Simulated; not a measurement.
Debugging an equation of state with a fit of RbAsO₃, space group Pm-3m (Python API).

Notebook, run cell by cell (the value of a cell's last expression is shown):

**Cell 1**
```python
import dft
from ase.eos import EquationOfState
from ase.units import GPa
import numpy as np
```

**Cell 2**
```python
VECTORS = np.array([
    [3.939416, 0.0, 0.0],
    [0.0, 3.939416, 0.0],
    [0.0, 0.0, 3.939416],
])
SITES = [
    ("Rb", [0.0, 0.0, 0.0]),
    ("As", [0.5, 0.5, 0.5]),
    ("O", [0.5, 0.5, 0.0]),
    ("O", [0.5, 0.0, 0.5]),
    ("O", [0.0, 0.5, 0.5]),
]
```

**Cell 3**
```python
def make_crystal(cell):
    crystal = dft.Crystal(lattice=dft.Lattice.of(cell))
    for symbol, position in SITES:
        crystal = crystal.atom(symbol, position)
    return crystal
```

**Cell 4**
```python
# scale the volume, keep shape and fractions
volumes, energies = [], []
for scale in np.linspace(0.92, 1.08, 7):
    cell = VECTORS * scale ** (1 / 3)
    model = make_crystal(cell).calculation()
    model = model.functional(dft.Functional.PBESOL).basis(420)
    model = model.occupations(dft.OccupationsMethod.FIXED).kpoints(4, 4, 4)
    rep = model.run(threads=1).report
    volumes.append(abs(np.linalg.det(cell)) / len(SITES))
    energies.append(rep["free_energy_ev"] / len(SITES))
    print(f"V = {volumes[-1]:8.4f} A^3/atom  F = {energies[-1]:.5f} eV/atom")
```
Output:
```text
RunWarning: iter 1: σ=0 fill of 21 bands saw a band overlap (occupied 9.9363 eV > unoccupied 9.4301 eV) — on an unconverged iterate often a transient of an unconverged empty band; one that stands at [...]
RunWarning: a fill by count may have filled part of one level: at k-index 0 the highest filled band, 9.216008 eV, and the lowest empty band, 9.216008 eV, stand 3.837e-13 eV apart, within the solve's [...]
RunWarning: the bands overlap at the fill by count (21 filled at each k-point of a channel): the highest filled level, 9.696778 eV at k-index 9, stands 0.4808 eV over the lowest empty one, 9.216008 [...]
V =  11.2490 A^3/atom  F = -1942.03307 eV/atom
V =  11.5750 A^3/atom  F = -1942.03286 eV/atom
V =  11.9011 A^3/atom  F = -1942.02541 eV/atom
V =  12.2272 A^3/atom  F = -1942.01249 eV/atom
V =  12.5532 A^3/atom  F = -1941.99417 eV/atom
V =  12.8793 A^3/atom  F = -1941.97189 eV/atom
V =  13.2053 A^3/atom  F = -1941.94602 eV/atom
```

**Cell 5**
```python
eos = EquationOfState(volumes, energies, eos="vinet")
v0, e0, bulk = eos.fit()
print(f"V0 = {v0:.4f} A^3/atom, E0 = {e0:.5f} eV/atom, B = {bulk / GPa:.1f} GPa")
```
Output:
```text
V0 = 11.3975 A^3/atom, E0 = -1942.03389 eV/atom, B = 130.8 GPa
```

The session ran to its end, but the result can't be trusted. Why?

The fault: fixed occupations, though the bands overlap at this level of theory. The change:

```diff
--- before
+++ after
@@
     model = model.functional(dft.Functional.PBESOL).basis(420)
-    model = model.occupations(dft.OccupationsMethod.FIXED).kpoints(4, 4, 4)
+    model = model.occupations("fermi_dirac", width=0.1).kpoints(4, 4, 4)
     rep = model.run(threads=1).report
```

The cells in order, each with its output:

(earlier cells as before)

**Cell 4**
```python
# scale the volume, keep shape and fractions
volumes, energies = [], []
for scale in np.linspace(0.92, 1.08, 7):
    cell = VECTORS * scale ** (1 / 3)
    model = make_crystal(cell).calculation()
    model = model.functional(dft.Functional.PBESOL).basis(420)
    model = model.occupations("fermi_dirac", width=0.1).kpoints(4, 4, 4)
    rep = model.run(threads=1).report
    volumes.append(abs(np.linalg.det(cell)) / len(SITES))
    energies.append(rep["free_energy_ev"] / len(SITES))
    print(f"V = {volumes[-1]:8.4f} A^3/atom  F = {energies[-1]:.5f} eV/atom")
```
Output:
```text
V =  11.2490 A^3/atom  F = -1942.04843 eV/atom
V =  11.5750 A^3/atom  F = -1942.05184 eV/atom
V =  11.9011 A^3/atom  F = -1942.04779 eV/atom
V =  12.2272 A^3/atom  F = -1942.03832 eV/atom
V =  12.5532 A^3/atom  F = -1942.02379 eV/atom
V =  12.8793 A^3/atom  F = -1942.00574 eV/atom
V =  13.2053 A^3/atom  F = -1941.98454 eV/atom
```

**Cell 5**
```python
eos = EquationOfState(volumes, energies, eos="vinet")
v0, e0, bulk = eos.fit()
print(f"V0 = {v0:.4f} A^3/atom, E0 = {e0:.5f} eV/atom, B = {bulk / GPa:.1f} GPa")
```
Output:
```text
V0 = 11.5516 A^3/atom, E0 = -1942.05178 eV/atom, B = 126.2 GPa
```

Total energies depend on the potentials; only differences at equal settings carry meaning. For a metal this k-point mesh is coarse: on a finer one energies can move by several to tens of meV an atom and pressures by half a GPa or more, differences at one mesh by less. This cell is a computed structure, which may not be the phase found in nature. Timing: 4.3 s on 1 thread of Intel(R) Xeon(R) 6975P-C (Granite Rapids), on a shared host, peak memory 0.4 GiB.

(Lines on the test bed's own set-up are left out of the output.)
